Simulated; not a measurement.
# TlNiF3: energy and stress against strain

This session takes TlNiF3 and sets out to see how energy and stress answer to the strain pattern (1, 0, 0, 0, 0, 0).

Program: an electronic-structure code. Level of theory: DFT PBEsol, scalar-relativistic, plane waves, PAW. These are calculated values, not measurements.

1 further run of the same task is left out (it didn't finish).

### Step 1. Starting point

It takes space group Pm-3m (No. 221, cubic). The conventional cell has a = 4.071 Å, b = 4.071 Å, c = 4.071 Å, α = 90.00°, β = 90.00°, γ = 90.00°. Around Tl (site symmetry m-3m) lie 12 F at 2.88 Å. Ni (site symmetry m-3m) has 6 F at 2.04 Å as nearest neighbours. F (site symmetry 4/mmm) is surrounded by 2 Ni at 2.04 Å and 4 Tl at 2.88 Å.

Coordinates:

```cif
data_structure
_symmetry_space_group_name_H-M 'Pm-3m'
_symmetry_Int_Tables_number 221
_cell_length_a 4.0710
_cell_length_b 4.0710
_cell_length_c 4.0710
_cell_angle_alpha 90.000
_cell_angle_beta 90.000
_cell_angle_gamma 90.000
_cell_volume 67.47
loop_
_atom_site_label
_atom_site_type_symbol
_atom_site_symmetry_multiplicity
_atom_site_Wyckoff_symbol
_atom_site_fract_x
_atom_site_fract_y
_atom_site_fract_z
_atom_site_occupancy
Tl1 Tl 1 b 0.50000 0.50000 0.50000 1
Ni1 Ni 1 a 0.00000 0.00000 0.00000 1
F1 F 3 d 0.50000 0.00000 0.00000 1
```

It goes back to an entry of the Materials Project, which need not be the stable form.

This cell was relaxed beforehand with the same method: volume 13.49 Å³/atom, gap on the mesh 0.40 eV, site moments up to 1.7 μB.

### Step 2. The reference: the undisturbed cell on the scan's mesh

input.yaml reads:

```yaml
crystal:
  lattice:
    - [4.0709765244, 0.0, 0.0]
    - [0.0, 4.0709765244, 0.0]
    - [0.0, 0.0, 4.0709765244]
  atoms:
    - { symbol: Tl, position: [0.5, 0.5, 0.5] }
    - { symbol: Ni, position: [0.0, 0.0, 0.0], spin: -1.85 }
    - { symbol: F, position: [0.5, 0.0, 0.0] }
    - { symbol: F, position: [0.0, 0.5, 0.0] }
    - { symbol: F, position: [0.0, 0.0, 0.5] }
basis:
  ecutwfc: 420
kpoints:
  mp_grid: { grid: [8, 8, 8] }
hamiltonian:
  xc: pbesol
scf:
  occupations: { method: gaussian, width: 0.03 }
output:
  forces: true
  stress: true
  eigenvalues: true
  populations: true
magnetization:
  spin_polarized: true
```

Launch:

```bash
dft run input.yaml --threads 1 --pin off --max-ram 2560MiB --backend cpu --events-out ev --progress --plain --runs-dir out
```

Output:

```text
Warning: RAYON_NUM_THREADS=1 ignored (pool sized by the plan → 1); use --threads N
Engine: dft, x86_64-unknown-linux-gnu
Pseudopotentials: kind: paw
Pseudopotential: Tl, paw, valence charge 13, recommended cutoff 420 eV (normal), Tl.paw
Pseudopotential: Ni, paw, valence charge 18, recommended cutoff 420 eV (normal), Ni.paw
Pseudopotential: F, paw, valence charge 7, recommended cutoff 420 eV (normal), F.paw
Functional definition: PBEsol
  exchange = pbesol_x
  correlation = pbesol_c
Crystal: 5 atoms, lattice volume = 67.468 Å³
Basis set: ecut = 420 eV, 1357 PW (Γ), exchange–correlation on 60×60×60 points (8 copies of the dense FFT grid, shifted against one another)
Bands: 33, of which v1, the nominal top of the filled ones, is band 26 counted from 1 (25 counted from 0)
Symmetry: 48 space group operations
Space group: Pm-3m (ITA 221), of the structure as read, at distance tolerance 4.1e-5 Å
Magnetic group: BNS 221.92 (UNI 1594), of the structure as read, at distance tolerance 4.1e-5 Å
k-points: 35 of 512
Non-local potential: Tl, projectors of the file, l = 0: 2, l = 1: 2, l = 2: 2, l = 3: 1
Non-local potential: Ni, projectors of the file, l = 0: 3, l = 1: 2, l = 2: 3, l = 3: 1
Non-local potential: F, projectors of the file, l = 0: 2, l = 1: 2, l = 2: 1
PAW form: soft (Blöchl's): semilocal exchange-correlation on the pseudo side does not see the compensation charge
PAW frozen core: Tl, regenerated for the run's functional, and the local potential with it (the file was generated under x = pbe(κ = 0.804, μ = 0.2195149727645171), c = pbe(β = 0.06672455060314922))
PAW frozen core: Ni, regenerated for the run's functional, and the local potential with it (the file was generated under x = pbe(κ = 0.804, μ = 0.2195149727645171), c = pbe(β = 0.06672455060314922))
PAW frozen core: F, regenerated for the run's functional, and the local potential with it (the file was generated under x = pbe(κ = 0.804, μ = 0.2195149727645171), c = pbe(β = 0.06672455060314922))
PAW one-centre angular grid: Tl, 590 points (default); XC on 64 Gauss nodes
PAW one-centre angular grid: Ni, 590 points (default); XC on 64 Gauss nodes
PAW one-centre angular grid: F, 110 points (default); XC on 64 Gauss nodes
Initial density: superposition of atomic densities (chi_scale 0.1, normalization cell, long waves kept (reshape's long-wave potential 0.05 eV rms))
Starting moments: Σ|m| = 1.85 μB on 1 of 5 sites
Initial wavefunctions: pseudopotential atomic-orbital guess
Functional: x = pbesol(κ = 0.804, μ = 0.12345679012345678), c = pbesol(β = 0.046)
SCF iter   1: F=—  HF=-19510.218244 eV  |F-HF|=—  |Δ(HF+E_count)|=         —  Δρ=2.58e-1 (↑2.58e-1 ↓1.29e-1)  dr2=6.83e1  dr2_m=5.94e0  M=-0.190 μB ∫|m|=0.196 μB  β_m=0.30  ethr=3.10e-3  ⟨swp⟩=6.4  Hψ=9310  notcnv=0
Mixer restart at iter 1: flushing history
preconditioner: auto → Kerker (q_TF=auto, 2.612 Å⁻¹)  [metal: Δε(μ)=0.012 eV  Ē_g=14.145 eV  σ=0.030 eV  W_gap=0.21  n_scr=18 (ndim 8)  ℏωp=30.0 eV  f_vac=0.000  D(μ)=5.06/eV (n_scr^D=56)]
spin=Collinear: Kerker preconditioning applied to the charge; magnetization (m = ρ↑ − ρ↓) channel mixes plain (no charge-response kernel on spin).
SCF iter   2: F=—  HF=-19503.107489 eV  |F-HF|=—  |Δ(HF+E_count)|=    7.11e0  Δρ=5.78e-2 (↑5.78e-2 ↓3.64e-2)  dr2=4.53e0  dr2_m=4.56e-1  M=-0.948 μB ∫|m|=0.952 μB  β_m=0.33  ethr=3.10e-3  ⟨swp⟩=3.8  Hψ=5988  notcnv=0  defer=158
preconditioner: auto → Resta (q_TF=auto, 2.612 Å⁻¹)  ε∞=5.2  [insulator: Δε(μ)=0.042 eV  Ē_g=14.575 eV  σ=0.030 eV  W_gap=0.68  n_scr=18 (ndim 8)  ℏωp=30.0 eV  f_vac=0.000  D(μ)=2.10/eV (n_scr^D=18)  ε∞_Penn≈5.2]
spin=Collinear: Resta preconditioning applied to the charge; magnetization (m = ρ↑ − ρ↓) channel mixes plain (no charge-response kernel on spin).
SCF iter   3: F=—  HF=-19502.050084 eV  |F-HF|=—  |Δ(HF+E_count)|=    1.06e0  Δρ=3.17e-2 (↑3.17e-2 ↓1.94e-2)  dr2=1.55e0  dr2_m=8.28e-2  M=-1.218 μB ∫|m|=1.224 μB  β_m=0.49  ethr=3.10e-3  ⟨swp⟩=2.5  Hψ=4391  notcnv=0  defer=157
SCF iter   4: F=—  HF=-19501.847690 eV  |F-HF|=—  |Δ(HF+E_count)|=   2.02e-1  Δρ=5.47e-2 (↑5.47e-2 ↓3.33e-2)  dr2=3.82e-1  dr2_m=1.10e0  M=-2.000 μB ∫|m|=2.015 μB  β_m=0.74  ethr=2.98e-3  ⟨swp⟩=2.0  Hψ=4306  notcnv=0  defer=156
SCF iter   5: F=—  HF=-19501.916240 eV  |F-HF|=—  |Δ(HF+E_count)|=   6.85e-2  Δρ=2.61e-2 (↑2.61e-2 ↓1.97e-2)  dr2=7.39e-1  dr2_m=3.99e-2  M=-2.000 μB ∫|m|=2.031 μB  β_m=0.74  ethr=7.34e-4  ⟨swp⟩=2.3  Hψ=4047  notcnv=0  defer=148
SCF iter   6: F=—  HF=-19501.784502 eV  |F-HF|=—  |Δ(HF+E_count)|=   1.32e-1  Δρ=1.18e-2 (↑7.03e-3 ↓1.18e-2)  dr2=5.07e-2  dr2_m=4.37e-2  M=-2.000 μB ∫|m|=2.037 μB  β_m=0.87  ethr=7.34e-4  ⟨swp⟩=2.0  Hψ=4208  notcnv=0  defer=148
SCF iter   7: F=—  HF=-19501.768725 eV  |F-HF|=—  |Δ(HF+E_count)|=   1.58e-2  Δρ=4.11e-3 (↑4.11e-3 ↓2.85e-3)  dr2=3.65e-3  dr2_m=6.96e-3  M=-2.000 μB ∫|m|=2.032 μB  β_m=0.86  ethr=9.75e-5  ⟨swp⟩=2.8  Hψ=3944  notcnv=0  defer=148
SCF iter   8: F=—  HF=-19501.767662 eV  |F-HF|=—  |Δ(HF+E_count)|=   1.06e-3  Δρ=2.65e-3 (↑2.25e-3 ↓2.65e-3)  dr2=3.43e-4  dr2_m=3.64e-3  M=-2.000 μB ∫|m|=2.032 μB  β_m=0.93  ethr=7.02e-6  ⟨swp⟩=2.0  Hψ=3574  notcnv=0  defer=148
SCF iter   9: F=—  HF=-19501.767252 eV  |F-HF|=—  |Δ(HF+E_count)|=   4.10e-4  Δρ=4.46e-4 (↑4.46e-4 ↓1.45e-4)  dr2=5.89e-5  dr2_m=4.70e-5  M=-2.000 μB ∫|m|=2.034 μB  β_m=0.93  ethr=6.60e-7  ⟨swp⟩=2.0  Hψ=3765  notcnv=0  defer=148
SCF iter  10: F=—  HF=-19501.766871 eV  |F-HF|=—  |Δ(HF+E_count)|=   3.81e-4  Δρ=2.98e-4 (↑2.98e-4 ↓2.34e-4)  dr2=5.07e-6  dr2_m=4.27e-5  M=-2.000 μB ∫|m|=2.034 μB  β_m=0.97  ethr=1.13e-7  ⟨swp⟩=2.5  Hψ=3596  notcnv=0  defer=148
SCF iter  11: F=—  HF=-19501.766869 eV  |F-HF|=—  |Δ(HF+E_count)|=   1.96e-6  Δρ=6.35e-5 (↑4.61e-5 ↓6.35e-5)  dr2=2.46e-7  dr2_m=1.80e-6  M=-2.000 μB ∫|m|=2.034 μB  β_m=0.98  ethr=9.75e-9  ⟨swp⟩=2.0  Hψ=3658  notcnv=0  defer=148
SCF iter  12: F=—  HF=-19501.766869 eV  |F-HF|=—  |Δ(HF+E_count)|=   6.10e-8  Δρ=1.77e-5 (↑1.77e-5 ↓8.75e-6)  dr2=2.80e-7  dr2_m=1.42e-8  M=-2.000 μB ∫|m|=2.034 μB  β_m=0.82  ethr=4.72e-10  ⟨swp⟩=2.0  Hψ=4130  notcnv=0  defer=148
SCF iter  13: F=-19501.766869 eV  HF=-19501.766869 eV  |F-HF|=1.11e-9  |Δ(HF+E_count)|=   1.05e-7  Δρ=9.84e-7 (↑9.84e-7 ↓7.90e-7)  dr2=1.14e-9  dr2_m=9.67e-11  M=-2.000 μB ∫|m|=2.034 μB  ethr=1.92e-10  ⟨swp⟩=8.4  Hψ=10881  notcnv=0
SCF 1 converged in 13 iterations: F = -19501.766869 eV  dr2 = 1.14e-9
SCF converged after 13 iterations
Magnetization: -2.0000 μB (25.0000 up, 27.0000 down)
Absolute magnetization: 2.0328 μB (∫|ρ↑−ρ↓|, with the PAW one-centre terms)
Spin contamination: 0.0018 ħ² per cell (⟨S²⟩ above its minimum at these occupations)
Per-site moments (μB) at R_I (Å): [(0.0008251490247184197, 1.187428731412474), (-1.6813026101786672, 0.8396389081575), (-0.08444929442999434, 0.8396389081575), (-0.08444929442999517, 0.8396389081575), (-0.08444929442999453, 0.8396389081575)]
Free energy (F): -19501.766869 eV
Harris-Foulkes:  -19501.766869 eV  (|F-HF|=1.11e-9)
Internal energy: -19501.766869 eV  (E = F + TS)
E sigma→0 (E₀):  -19501.766869 eV
Fermi energy:    7.808451 eV
--- Per-component energies (eV) ---
  E_band       = -509.264785
  E_kinetic    = 1222.463190
  E_local      = -7232.967764  (includes V_loc(G=0)·N_el)
  E_nonlocal   = 1187.136606
  E_hartree    = 2929.594546
  E_xc         = -545.813217
  E_vxc        = -550.942977  (∫ρ·V_xc dr)
  E_paw        = -12193.632277  (= ΣΔE_a)
  E_vpaw       = -994.151903  (= ΣTr[D̂ρ^β])
  E_aug_tail   = 0.007238  (compensation charges beyond the density's cutoff)
  E_ewald      = -4868.918073
  E_core_change = 0.362882  (= ΣΔE_core)
  E_smearing   = -0.000000  (= −TS)
  E_closure    = 0.000000  (closes the sum)
  Σ components = -19501.766869   (vs F -19501.766869, Δ=0.00e0)
--- Forces (eV/Å), atoms counted from 1 ---
  atom   1  Tl     0.00000000    -0.00000000     0.00000000
  atom   2  Ni    -0.00000000     0.00000000     0.00000000
  atom   3  F     -0.00000000    -0.00000000     0.00000000
  atom   4  F      0.00000000     0.00000000    -0.00000000
  atom   5  F      0.00000000     0.00000000     0.00000000
  max |Σ_I F_I| component: 7.09e-29 eV/Å
--- Stress (GPa, compression-positive) ---
       -0.004342      -0.000000       0.000000
       -0.000000      -0.004342       0.000000
       -0.000000       0.000000      -0.004342
  P = ⅓ Tr σ = -0.0043 GPa (-0.043 kbar)
--- Band table (eV; the first three rows and the last of 70) ---
  k-point 0 ↑: bands = ["-94.2568", "-54.8272", "-54.8272", "-54.8272", "-15.0904", "-14.4340", "-14.4340", "-1.5784", "-1.5784", "-1.4819", "-1.4819", "-1.4819", "2.2311", "2.2311", "2.2311", "3.8438", "4.2881", "4.2881", "4.2881", "4.3645", "4.3645", "4.3645", "6.6853", "6.6853", "6.6853", "8.0092", "8.0092", "13.5099", "15.6211", "15.6211", "15.6211", "18.5159", "18.5159"]
  k-point 1 ↑: bands = ["-94.2568", "-54.8272", "-54.8272", "-54.8272", "-15.0646", "-14.4486", "-14.4325", "-1.5918", "-1.5615", "-1.5023", "-1.5023", "-1.4809", "2.1113", "2.2880", "2.2880", "3.4076", "4.2102", "4.2102", "4.2919", "4.3597", "4.3597", "4.8565", "6.6846", "6.7749", "6.7749", "8.0098", "8.1792", "13.3914", "15.1403", "15.5658", "15.5658", "18.6669", "19.3373"]
  k-point 2 ↑: bands = ["-94.2568", "-54.8273", "-54.8271", "-54.8271", "-14.9951", "-14.4911", "-14.4289", "-1.6237", "-1.5502", "-1.5502", "-1.5206", "-1.4785", "1.8994", "2.4399", "2.4399", "2.7915", "3.9627", "3.9627", "4.3001", "4.4126", "4.4126", "5.6438", "6.6828", "6.9712", "6.9712", "8.0111", "8.4984", "12.5743", "15.1768", "15.4291", "15.4291", "19.0704", "20.8337"]
  k-point 34 ↓: bands = ["-96.4194", "-56.9406", "-56.9406", "-56.9406", "-14.7245", "-14.7245", "-14.7245", "-1.4955", "-1.4955", "-1.4955", "-1.4098", "-1.4098", "0.3841", "1.5708", "1.5708", "2.0949", "2.0949", "2.0949", "4.7823", "4.7823", "4.7823", "5.2121", "6.3788", "6.3788", "6.3788", "7.4456", "7.4456", "13.9590", "13.9590", "13.9590", "16.7637", "16.7637", "16.7637"]
--- Löwdin populations: 5 sites ---
  site symbol       q [e]    m [muB]
     0     Tl     12.5919     0.0035
     1     Ni     16.6717    -1.6941
     2      F      7.5348    -0.1023
     3      F      7.5348    -0.1023
     4      F      7.5348    -0.1023
  spilling = 0.002538 (of n_electrons = 52.000000)
```

It took 12 s on 1 thread of Intel Xeon Platinum 8488C (Sapphire Rapids), shared host; peak memory 0.49 GiB.

Per atom:

| atom | moment in the atom's sphere (μB) | Löwdin electrons |
| --- | --- | --- |
| Tl1 | 0.00 | 12.59 |
| Ni2 | -1.68 | 16.67 |
| F3 | -0.08 | 7.53 |
| F4 | -0.08 | 7.53 |
| F5 | -0.08 | 7.53 |

The reference gives a free energy of -19501.7669 eV, pressure 0.00 GPa, largest force 0.000 eV/Å and gap on the mesh 0.40 eV.

### Step 3. The scan: energy and stress against strain

The cell is strained by ε times the Voigt pattern (1, 0, 0, 0, 0, 0) (xx, yy, zz, yz, xz, xy; engineering shear), with fractional coordinates fixed (clamped ions). The stress on the pattern is the sum of the stress components weighted by it, tension positive.

### Step 4. At ε = -0.1500

input.yaml: that of step 2 with these lines changed.

```diff
@@ -2,3 +2,3 @@
   lattice:
-    - [4.0709765244, 0.0, 0.0]
+    - [3.4603300457, 0.0, 0.0]
     - [0.0, 4.0709765244, 0.0]
@@ -24,2 +24,6 @@
   populations: true
+  write_density: true
+  write_potential: true
+  elf: true
+  volumetric_format: npy
 magnetization:
```

Launch:

```bash
dft run input.yaml --threads 1 --pin off --max-ram 2560MiB --backend cpu --events-out ev --progress --plain --runs-dir out
```

Output, shortened:

```text
Warning: RAYON_NUM_THREADS=1 ignored (pool sized by the plan → 1); use --threads N
[...]
Pseudopotentials: kind: paw
Pseudopotential: Tl, paw, valence charge 13, recommended cutoff 420 eV (normal), Tl.paw
Pseudopotential: Ni, paw, valence charge 18, recommended cutoff 420 eV (normal), Ni.paw
Pseudopotential: F, paw, valence charge 7, recommended cutoff 420 eV (normal), F.paw
Functional definition: PBEsol
[...]
Crystal: 5 atoms, lattice volume = 57.348 Å³
[...]
       45.868249      -0.000000       0.000000
       -0.000000      14.276965       0.000000
        0.000000       0.000000      14.276965
  P = ⅓ Tr σ = 24.8074 GPa (248.074 kbar)
--- Band table (eV; the first three rows and the last of 150) ---
[...]
--- Löwdin populations: 5 sites ---
  site symbol       q [e]    m [muB]
     0     Tl     12.6478    -0.0012
     1     Ni     16.7668    -1.2835
     2      F      7.4678    -0.0683
     3      F      7.4927    -0.0863
     4      F      7.4927    -0.0863
  spilling = 0.002540 (of n_electrons = 52.000000)
```

Wall time 33 s (1 thread of Intel Xeon Platinum 8488C (Sapphire Rapids), shared host); peak memory 0.55 GiB.

Per atom:

| atom | moment in the atom's sphere (μB) | Löwdin electrons |
| --- | --- | --- |
| Tl1 | 0.00 | 12.65 |
| Ni2 | -1.22 | 16.77 |
| F3 | -0.04 | 7.47 |
| F4 | -0.07 | 7.49 |
| F5 | -0.07 | 7.49 |

Density in a lattice plane of the grid's cell (edges 3.46 and 4.07 Å, at 0.000 of the third edge), which holds Ni and F.

Ten even steps from ' ' (0.04 e/Å³) to '@' (60.97 e/Å³):
```
**++::            ......            ::++
::....                              ....
                                        
                                        
                                        
                                        
                                        
                                        
....                                  ..
::....                              ....
....                                  ..
                                        
                                        
                                        
                                        
                                        
                                        
::....                              ....
**++::            ......            ::++
@@##--..        ....::....        ..--##
```
Columns run along the first of these edges and rows up along the second, over one cell in 20 and 20 even steps from the bottom left corner. Atoms in the plane (fractional): Ni at (0.00, 0.00), F at (0.50, 0.00), F at (0.00, 0.50).

ELF in the same plane.

Values, 12 rows by 10 columns:
```
0.48 0.40 0.16 0.45 0.78 0.72 0.78 0.45 0.16 0.40
0.17 0.20 0.12 0.25 0.68 0.78 0.68 0.25 0.12 0.20
0.14 0.13 0.08 0.07 0.22 0.37 0.22 0.07 0.08 0.13
0.74 0.66 0.34 0.07 0.03 0.03 0.03 0.07 0.34 0.66
0.69 0.78 0.70 0.25 0.03 0.01 0.03 0.25 0.70 0.78
0.45 0.74 0.78 0.35 0.04 0.02 0.04 0.35 0.78 0.74
0.69 0.78 0.70 0.25 0.03 0.01 0.03 0.25 0.70 0.78
0.74 0.66 0.34 0.07 0.03 0.03 0.03 0.07 0.34 0.66
0.14 0.13 0.08 0.07 0.22 0.37 0.22 0.07 0.08 0.13
0.17 0.20 0.12 0.25 0.68 0.78 0.68 0.25 0.12 0.20
0.48 0.40 0.16 0.45 0.78 0.72 0.78 0.45 0.16 0.40
0.73 0.47 0.14 0.53 0.68 0.38 0.68 0.53 0.14 0.47
```
Columns run along the first of these edges and rows up along the second, over one cell in 10 and 12 even steps from the bottom left corner. Atoms in the plane (fractional): Ni at (0.00, 0.00), F at (0.50, 0.00), F at (0.00, 0.50).

Both are smooth fields of the valence electrons: close to the nuclei they are not physical.

Spin density (up less down) in a lattice plane of the grid's cell (edges 3.46 and 4.07 Å, at 0.000 of the third edge), which holds Ni and F.

Ten even steps from ' ' (-5.30 e/Å³) to '@' (0.00 e/Å³):
```
::++##%%@@@@@@@@@@@@@@@@@@@@@@@@@@%%##++
**##@@@@@@@@@@@@@@@@@@@@@@@@@@@@@@@@@@##
%%%%@@@@@@@@@@@@@@@@@@@@@@@@@@@@@@@@@@%%
@@@@@@@@@@@@@@@@@@@@@@@@@@@@@@@@@@@@@@@@
@@@@@@@@@@@@@@@@@@@@@@@@@@@@@@@@@@@@@@@@
@@@@@@@@@@@@@@@@@@@@@@@@@@@@@@@@@@@@@@@@
@@@@@@@@@@@@@@@@@@@@@@@@@@@@@@@@@@@@@@@@
@@@@@@@@@@@@@@@@@@@@@@@@@@@@@@@@@@@@@@@@
@@@@@@@@@@@@@@@@@@@@@@@@@@@@@@@@@@@@@@@@
@@@@@@@@@@@@@@@@@@@@@@@@@@@@@@@@@@@@@@@@
@@@@@@@@@@@@@@@@@@@@@@@@@@@@@@@@@@@@@@@@
@@@@@@@@@@@@@@@@@@@@@@@@@@@@@@@@@@@@@@@@
@@@@@@@@@@@@@@@@@@@@@@@@@@@@@@@@@@@@@@@@
@@@@@@@@@@@@@@@@@@@@@@@@@@@@@@@@@@@@@@@@
@@@@@@@@@@@@@@@@@@@@@@@@@@@@@@@@@@@@@@@@
@@@@@@@@@@@@@@@@@@@@@@@@@@@@@@@@@@@@@@@@
%%%%@@@@@@@@@@@@@@@@@@@@@@@@@@@@@@@@@@%%
**##@@@@@@@@@@@@@@@@@@@@@@@@@@@@@@@@@@##
::++##%%@@@@@@@@@@@@@@@@@@@@@@@@@@%%##++
  ::++##@@@@@@@@@@@@@@@@@@@@@@@@@@##++::
```
Columns run along the first of these edges and rows up along the second, over one cell in 20 and 20 even steps from the bottom left corner. Atoms in the plane (fractional): Ni at (0.00, 0.00), F at (0.50, 0.00), F at (0.00, 0.50).

Maxima of ELF outside the ion cores: 0.83 in the shell around F, 0.5 Å from F.

### Step 5. ε = 0.1125

input.yaml: that of step 4 with these lines changed.

```diff
@@ -2,3 +2,3 @@
   lattice:
-    - [3.4603300457, 0.0, 0.0]
+    - [4.5289613834, 0.0, 0.0]
     - [0.0, 4.0709765244, 0.0]
@@ -24,6 +24,2 @@
   populations: true
-  write_density: true
-  write_potential: true
-  elf: true
-  volumetric_format: npy
 magnetization:
```

Launch:

```bash
dft run input.yaml --threads 1 --pin off --max-ram 2560MiB --backend cpu --events-out ev --progress --plain --runs-dir out
```

Output, shortened:

```text
[...]
SCF converged after 16 iterations
Magnetization: -2.0000 μB (25.0000 up, 27.0000 down)
Absolute magnetization: 2.0310 μB (∫|ρ↑−ρ↓|, with the PAW one-centre terms)
Spin contamination: 0.0018 ħ² per cell (⟨S²⟩ above its minimum at these occupations)
[...]
        0.000000      -5.093623       0.000000
        0.000000       0.000000      -5.093623
  P = ⅓ Tr σ = -6.3745 GPa (-63.745 kbar)
--- Band table (eV; the first three rows and the last of 150) ---
[...]
--- Löwdin populations: 5 sites ---
  site symbol       q [e]    m [muB]
     0     Tl     12.5504     0.0022
     1     Ni     16.6670    -1.7070
     2      F      7.5368    -0.0944
     3      F      7.5561    -0.0991
     4      F      7.5561    -0.0991
  spilling = 0.002570 (of n_electrons = 52.000000)
```

Run time: 31 s. Hardware: 1 thread of Intel Xeon Platinum 8488C (Sapphire Rapids), shared host; peak memory 0.59 GiB.

[end of part 1 of 4]
